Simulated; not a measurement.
**C₂H₆CdClN: a spread of methods and bases**

How do the results and run time of C₂H₆CdClN respond when the settings are drawn wide?

Program: an electronic-structure code, Gaussian basis. Level of theory: the settings change from run to run. These are calculated values, not measurements.

## Step 1: The relaxed structure

The geometry comes from an earlier relaxation with PBE0-D4 in a triple-zeta def2 set; it is a stationary point, not always the lowest conformer. Cd takes a core potential in def2 sets; no spin-orbit term is included.

SMILES `C[N](C)[Cd][Cl]`, 11 atoms, charge 0, spin multiplicity 1.

Atoms are counted from 1 here; the program's logs count them from 0.

Bond lengths: C1–N2 1.442 Å, C1–H6 1.103 Å, C1–H7 1.093 Å, C1–H8 1.101 Å, N2–C3 1.442 Å, N2–Cd4 2.006 Å, C3–H9 1.103 Å, C3–H10 1.101 Å, C3–H11 1.093 Å, Cd4–Cl5 2.275 Å. Angles: N2–C1–H6 114.1°, N2–C1–H7 111.3°, N2–C1–H8 109.7°, H6–C1–H7 107.8°, H6–C1–H8 106.7°, H7–C1–H8 107.0°, C1–N2–C3 111.6°, C1–N2–Cd4 118.8°, C3–N2–Cd4 118.8°, N2–C3–H9 114.1°, N2–C3–H10 109.7°, N2–C3–H11 111.3°, H9–C3–H10 106.7°, H9–C3–H11 107.8°, H10–C3–H11 107.0°, N2–Cd4–Cl5 174.4°.

## Step 2: B2GP-PLYP/def2-mTZVP

This run has atoms shaken by 0.08 Å, the search for lower states set to off.

Input file in.yaml:

```yaml
crystal:
  periodic: [false, false, false]
  atoms:
    - {symbol: C, position_ang: [-1.147377, 0.484006, -0.591230]}
    - {symbol: N, position_ang: [-0.027714, 0.107676, 0.262702]}
    - {symbol: C, position_ang: [0.279251, -1.222074, 0.044803]}
    - {symbol: Cd, position_ang: [1.300333, 1.394810, 0.681401]}
    - {symbol: Cl, position_ang: [2.827104, 2.959296, 1.437914]}
    - {symbol: H, position_ang: [-1.001695, 0.410978, -1.673538]}
    - {symbol: H, position_ang: [-1.498936, 1.400568, -0.412709]}
    - {symbol: H, position_ang: [-2.036659, -0.145634, -0.242062]}
    - {symbol: H, position_ang: [0.859732, -1.412219, -1.068155]}
    - {symbol: H, position_ang: [-0.575121, -1.951197, 0.267402]}
    - {symbol: H, position_ang: [1.022483, -1.607051, 0.811174]}
basis:
  gaussian: {orbitals: def2-mTZVP}
hamiltonian: {xc: {name: B2GP-PLYP}}
scf: {lower_state_search: off}
```

Run with:

```sh
dft run in.yaml --threads 4 --pin off --events-out ev --progress --plain --max-ram 11315MiB
```

Log:

```text
Functional definition: B2GP-PLYP
  name "B2GP-PLYP"
  cite "Karton, Tarnopolsky, Lamère, Schatz & Martin, J. Phys. Chem. A 112, 12868 (2008) doi:10.1021/jp801805p"
  cite "Becke, Phys. Rev. A 38, 3098 (1988) doi:10.1103/PhysRevA.38.3098"
  cite "Lee, Yang & Parr, Phys. Rev. B 37, 785 (1988) doi:10.1103/PhysRevB.37.785"
  parameter a = 0.65
  parameter c = 0.36
  exchange = (1 - a)*b88_x + a*exact_x
  correlation = (1 - c)*lyp_c + c*(mp2_os + mp2_ss)
these checks for a lower state are left out or cut short: stability, starts, cluster_reference, orbital_swaps, neighbouring_geometries, increment
1289 factors; integrals over basis functions are off by at most 1.1e-3 eV
mean field evaluation 1: about -20716.6846 eV, gradient 5.1e1 eV
mean field evaluation 2: about -20716.9228 eV, gradient 5.1e1 eV
mean field evaluation 4: about -20722.7734 eV, gradient 7.6e0 eV
mean field evaluation 8: about -20722.8946 eV, gradient 4.9e-1 eV
mean field evaluation 16: about -20722.8951 eV, gradient 2.6e-4 eV
mean field -20722.89508867 eV, -761.5523480260 hartree, gradient 8.8e-6 eV, S^2 0.000000; 0 other end points of the search recorded, 0 dependent functions left out
8 core orbitals not correlated: weight in the atoms' cores, before any rotation towards them, 1.000 or more for the frozen orbitals, at most 0.000 for the correlated occupied ones
reference -20722.89523663 eV, -761.5523534633 hartree; 23, 23 occupied and 99, 99 virtual orbitals, 1289 factors
second order -25.56690898 eV of doubles, -0.00000000 eV of singles
Total energy: -20732.09932386 eV, -761.8905974304 hartree
Checks for a lower state left out: stability, starts, cluster_reference, orbital_swaps, neighbouring_geometries, increment
```

Run time: 1.4 s. Hardware: 4 threads of Arm Neoverse V2, shared host.

## Step 3: SVWN5/def2-mTZVP

Input file in.yaml:

```yaml
crystal:
  periodic: [false, false, false]
  atoms:
    - {symbol: C, position_ang: [-1.180590, 0.413916, -0.511193]}
    - {symbol: N, position_ang: [-0.070426, 0.043974, 0.331923]}
    - {symbol: C, position_ang: [0.342007, -1.318349, 0.099237]}
    - {symbol: Cd, position_ang: [1.328385, 1.419942, 0.747513]}
    - {symbol: Cl, position_ang: [2.835624, 2.983407, 1.424669]}
    - {symbol: H, position_ang: [-0.965777, 0.350460, -1.591556]}
    - {symbol: H, position_ang: [-1.519468, 1.431006, -0.297332]}
    - {symbol: H, position_ang: [-2.031902, -0.256527, -0.318537]}
    - {symbol: H, position_ang: [0.675852, -1.517232, -0.933403]}
    - {symbol: H, position_ang: [-0.500093, -1.999272, 0.295588]}
    - {symbol: H, position_ang: [1.151989, -1.608325, 0.773690]}
basis:
  gaussian: {orbitals: def2-mTZVP}
hamiltonian: {xc: {name: SVWN5}}
output: {forces: true}
```

Launched as before.

Log, shortened:

```text
Functional definition: SVWN5
  name "SVWN5"
  cite "Dirac, Proc. Camb. Phil. Soc. 26, 376 (1930) doi:10.1017/S0305004100016108"
  cite "Slater, Phys. Rev. 81, 385 (1951) doi:10.1103/PhysRev.81.385"
  cite "Vosko, Wilk & Nusair, Can. J. Phys. 58, 1200 (1980) doi:10.1139/p80-159"
[...]
1368 factors; their error is unknown
[...]
mean field -20671.08496717 eV, -759.6483611789 hartree, gradient 4.7e-5 eV, S^2 0.000000; 0 other end points of the search recorded, 0 dependent functions left out
[...]
reference -20671.08501467 eV, -759.6483629243 hartree; 31, 31 occupied and 99, 99 virtual orbitals, 1368 factors
Total energy: -20671.08501467 eV, -759.6483629243 hartree
Atom 0 at    -1.180590     0.413916    -0.511193 Å, force     0.497557    -0.020946     0.249972 eV/Å
Atom 1 at    -0.070426     0.043974     0.331923 Å, force    -0.042589    -0.034347     0.008830 eV/Å
Atom 2 at     0.342007    -1.318349     0.099237 Å, force    -0.008880     0.555200     0.046960 eV/Å
Atom 3 at     1.328385     1.419942     0.747513 Å, force    -0.108142    -0.128337    -0.094436 eV/Å
Atom 4 at     2.835624     2.983407     1.424669 Å, force    -0.104999    -0.100181    -0.022374 eV/Å
Atom 5 at    -0.965777     0.350460    -1.591556 Å, force     0.056740    -0.037409    -0.305372 eV/Å
Atom 6 at    -1.519468     1.431006    -0.297332 Å, force    -0.104187     0.270324     0.061351 eV/Å
Atom 7 at    -2.031902    -0.256527    -0.318537 Å, force    -0.211511    -0.206535     0.092439 eV/Å
Atom 8 at     0.675852    -1.517232    -0.933403 Å, force     0.075605    -0.058862    -0.297844 eV/Å
Atom 9 at    -0.500093    -1.999272     0.295588 Å, force    -0.260821    -0.150433     0.072670 eV/Å
Atom 10 at     1.151989    -1.608325     0.773690 Å, force     0.211227    -0.088473     0.187805 eV/Å
Dipole moment:    -0.335530    -0.384880    -0.255265 e Å
```

It took 0.95 s on 4 threads of Arm Neoverse V2, shared host.

Largest force 0.557 eV/Å, dipole 2.74 D.

## Step 4: r2SCAN0/STO-3G

Options: D4 dispersion.

Changes to in.yaml since step 3:

```diff
@@ -15,4 +15,4 @@
 basis:
-  gaussian: {orbitals: def2-mTZVP}
-hamiltonian: {xc: {name: SVWN5}}
+  gaussian: {orbitals: STO-3G}
+hamiltonian: {xc: {name: r2SCAN0}, dispersion: d4}
 output: {forces: true}
```

Same command.

Log, shortened:

```text
Functional definition: r2SCAN0
  name "r2SCAN0"
  cite "Bursch, Neugebauer, Ehlert & Grimme, J. Chem. Phys. 156, 134105 (2022) doi:10.1063/5.0086040"
  cite "Furness, Kaplan, Ning, Perdew & Sun, J. Phys. Chem. Lett. 11, 8208 (2020) doi:10.1021/acs.jpclett.0c02405"
  cite "Furness, Kaplan, Ning, Perdew & Sun, J. Phys. Chem. Lett. 11, 9248 (2020) doi:10.1021/acs.jpclett.0c03077"
  parent r2scan
[...]
752 factors; integrals over basis functions are off by at most 4.1e-4 eV
[...]
mean field -163321.21814837 eV, -6001.9440638547 hartree, gradient 1.1e-5 eV, S^2 0.000000; 0 other end points of the search recorded, 0 dependent functions left out
[...]
reference -163321.21815349 eV, -6001.9440640432 hartree; 45, 45 occupied and 12, 12 virtual orbitals, 752 factors
Total energy: -163321.28939342 eV, -6001.9466820622 hartree
[...]
Atom 1 at    -0.070426     0.043974     0.331923 Å, force     3.049690     3.380481     1.986279 eV/Å
Atom 2 at     0.342007    -1.318349     0.099237 Å, force     0.053443    -1.202438    -0.309983 eV/Å
Atom 3 at     1.328385     1.419942     0.747513 Å, force    -0.881528    -0.806980    -0.091241 eV/Å
Atom 4 at     2.835624     2.983407     1.424669 Å, force    -1.167342    -1.210753    -0.524053 eV/Å
Atom 5 at    -0.965777     0.350460    -1.591556 Å, force    -0.056133     0.018875    -0.181651 eV/Å
Atom 6 at    -1.519468     1.431006    -0.297332 Å, force     0.005567     0.187151     0.043986 eV/Å
Atom 7 at    -2.031902    -0.256527    -0.318537 Å, force    -0.166604    -0.068102    -0.102828 eV/Å
Atom 8 at     0.675852    -1.517232    -0.933403 Å, force     0.066457    -0.120575    -0.132561 eV/Å
Atom 9 at    -0.500093    -1.999272     0.295588 Å, force    -0.060428    -0.188904    -0.060261 eV/Å
Atom 10 at     1.151989    -1.608325     0.773690 Å, force     0.160181     0.011330     0.105988 eV/Å
Dipole moment:    -0.312211    -0.366527    -0.261339 e Å
```

Wall time 1.8 s (4 threads of Arm Neoverse V2, shared host).

Largest force 4.967 eV/Å, dipole 2.63 D.

## Step 5: revPBE0/STO-3G

Changes to in.yaml since step 4:

```diff
@@ -16,3 +16,2 @@
   gaussian: {orbitals: STO-3G}
-hamiltonian: {xc: {name: r2SCAN0}, dispersion: d4}
-output: {forces: true}
+hamiltonian: {xc: {name: revPBE0}}
```

The command is unchanged.

Log:

```text
Functional definition: revPBE0
  name "revPBE0"
  cite "Zhang & Yang, Phys. Rev. Lett. 80, 890 (1998) doi:10.1103/PhysRevLett.80.890"
  cite "Adamo & Barone, J. Chem. Phys. 110, 6158 (1999) doi:10.1063/1.478522"
  cite "Perdew, Burke & Ernzerhof, Phys. Rev. Lett. 77, 3865 (1996) doi:10.1103/PhysRevLett.77.3865"
  parameter a = 0.25
  parameter kappa = 1.245
  parameter beta = 0.06672455060314922
  exchange = (1 - a)*pbe_x(kappa = kappa, mu = beta*pi^2/3) + a*exact_x
  correlation = pbe_c(beta = beta)
752 factors; integrals over basis functions are off by at most 4.1e-4 eV
mean field evaluation 1: about -163308.0900 eV, gradient 2.8e1 eV
mean field evaluation 2: about -163307.2109 eV, gradient 3.5e1 eV
mean field evaluation 4: about -163311.2272 eV, gradient 8.0e-1 eV
mean field evaluation 8: about -163311.2168 eV, gradient 6.0e-3 eV
mean field -163311.21683079 eV, -6001.5765222131 hartree, gradient 9.6e-6 eV, S^2 0.000000; 0 other end points of the search recorded, 0 dependent functions left out
reference -163311.21685465 eV, -6001.5765230897 hartree; 45, 45 occupied and 12, 12 virtual orbitals, 752 factors
Total energy: -163311.21685465 eV, -6001.5765230897 hartree
```

It took 0.7 s on 4 threads of Arm Neoverse V2, shared host.

## Step 6: wB97X/def2-mTZVPP

This run has charge -1, multiplicity 2, high accuracy.

Changes to in.yaml since step 5:

```diff
@@ -15,3 +15,7 @@
 basis:
-  gaussian: {orbitals: STO-3G}
-hamiltonian: {xc: {name: revPBE0}}
+  gaussian: {orbitals: def2-mTZVPP}
+total_charge: -1
+magnetization: {spin_polarized: true, initial_magnetization: 1}
+hamiltonian: {xc: {name: wB97X}}
+accuracy: high
+output: {forces: true}
```

Launched as before.

Log, shortened:

```text
Functional definition: wB97X
  name "wB97X"
  cite "Chai & Head-Gordon, J. Chem. Phys. 128, 084106 (2008) doi:10.1063/1.2834918"
  cite "Becke, J. Chem. Phys. 107, 8554 (1997) doi:10.1063/1.475007"
[...]
  # The coefficients of nought are those of the uniform gas.
[...]
      + exact_x_lr(omega)
[...]
      + integral(e_c_pw_opposite_spin*poly(b97_u_opposite, 1, cos1, cos2, cos3, cos4))
3286 factors; integrals over basis functions are off by at most 2.7e-8 eV
520 factors; integrals over basis functions are off by at most 1.6e-9 eV
[...]
mean field -20751.15165201 eV, -762.5907575756 hartree, gradient 8.7e-8 eV, S^2 0.754064; 4 other end points of the search recorded, 0 dependent functions left out
[...]
reference -20751.15164986 eV, -762.5907574967 hartree; 32, 31 occupied and 120, 121 virtual orbitals, 3286 factors
Total energy: -20751.15164986 eV, -762.5907574967 hartree
[...]
Atom 1 at    -0.070426     0.043974     0.331923 Å, force    -1.718466    -1.634388    -0.351618 eV/Å
Atom 2 at     0.342007    -1.318349     0.099237 Å, force    -0.515724     0.275770    -0.002535 eV/Å
Atom 3 at     1.328385     1.419942     0.747513 Å, force     0.212192    -0.067818    -0.721464 eV/Å
Atom 4 at     2.835624     2.983407     1.424669 Å, force     1.901091     2.067166     1.124068 eV/Å
Atom 5 at    -0.965777     0.350460    -1.591556 Å, force     0.014750     0.018537    -0.145283 eV/Å
Atom 6 at    -1.519468     1.431006    -0.297332 Å, force     0.069341     0.141086     0.022248 eV/Å
Atom 7 at    -2.031902    -0.256527    -0.318537 Å, force    -0.260198    -0.055411    -0.098113 eV/Å
Atom 8 at     0.675852    -1.517232    -0.933403 Å, force     0.067392    -0.041342    -0.124218 eV/Å
Atom 9 at    -0.500093    -1.999272     0.295588 Å, force    -0.067554    -0.274587    -0.020877 eV/Å
Atom 10 at     1.151989    -1.608325     0.773690 Å, force     0.136391     0.064862     0.049130 eV/Å
Dipole moment:    -0.492152    -0.473448    -0.115991 e Å
```

Run time: 74 s. Hardware: 4 threads of Arm Neoverse V2, shared host; peak memory 1.9 GiB.

Largest force 3.025 eV/Å, ⟨S²⟩ 0.754.

[end of part 1 of 2]
